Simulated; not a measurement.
# Tl⁺ in [Hg]: an all-electron calculation

What are the levels of the thallium ion Tl+, how large are its shells, and how does its energy divide?

The numbers are computed with a radial shooting solver on a logarithmic mesh, Libxc functionals (scalar-relativistic Kohn-Sham, SCAN, spin-unpolarised, spherical densities, finite nucleus), except any that are marked as measured or tabulated.

## 1. The system

| Item | Value |
| --- | --- |
| element | thallium (Z = 81) |
| charge | +1 |
| electrons | 80 |
| configuration | [Hg] |
| nuclear rms radius | 5.4759 fm |

Outer shells as boxes (Hund's rule):

Tl⁺
```
[Xe] core
4f [↑↓][↑↓][↑↓][↑↓][↑↓][↑↓][↑↓]
5d [↑↓][↑↓][↑↓][↑↓][↑↓]
6s [↑↓]
```

## 2. The calculation

Settings of this run:

```text
Z 81
configuration [Hg]
relativity scalar-relativistic
functional scan,scan
spin unpolarised
nucleus finite rms 5.4759 fm
c 137.035999084
```

**Question.** What will this run give?

As calculated:

| quantity | value |
| --- | --- |
| total energy | -20243.5941 hartree |
| exchange-correlation share of it | 1.88 % |
| −T/E | 1.1257 |
| highest occupied level | 6s, -16.814 eV |
| most extended occupied level | 6s, <r> = 2.37 bohr |
| radius at density 0.001 e/bohr³ | 3.93 bohr |
| maxima of the radial density | 4 |
| ionisation energy, NIST | 20.428 (exp.) eV |

**Reading.** 6 principal shells are occupied and 4 maxima appear in the radial density; where shells overlap, one shows as a shoulder or not at all. Relativity lifts −T/E to 1.126. Minus the highest eigenvalue, 16.814 eV, is 82 % of the tabulated ionisation energy (20.428 eV); the potential of a semilocal functional falls off too fast, so its top eigenvalue is too shallow. 

**Sources of the measured values.**

NIST reports: ionisation energy of Tl⁺ 20.4283 eV.

Cost: the run behind this took 0.14 s of wall time on one thread (processor not recorded).
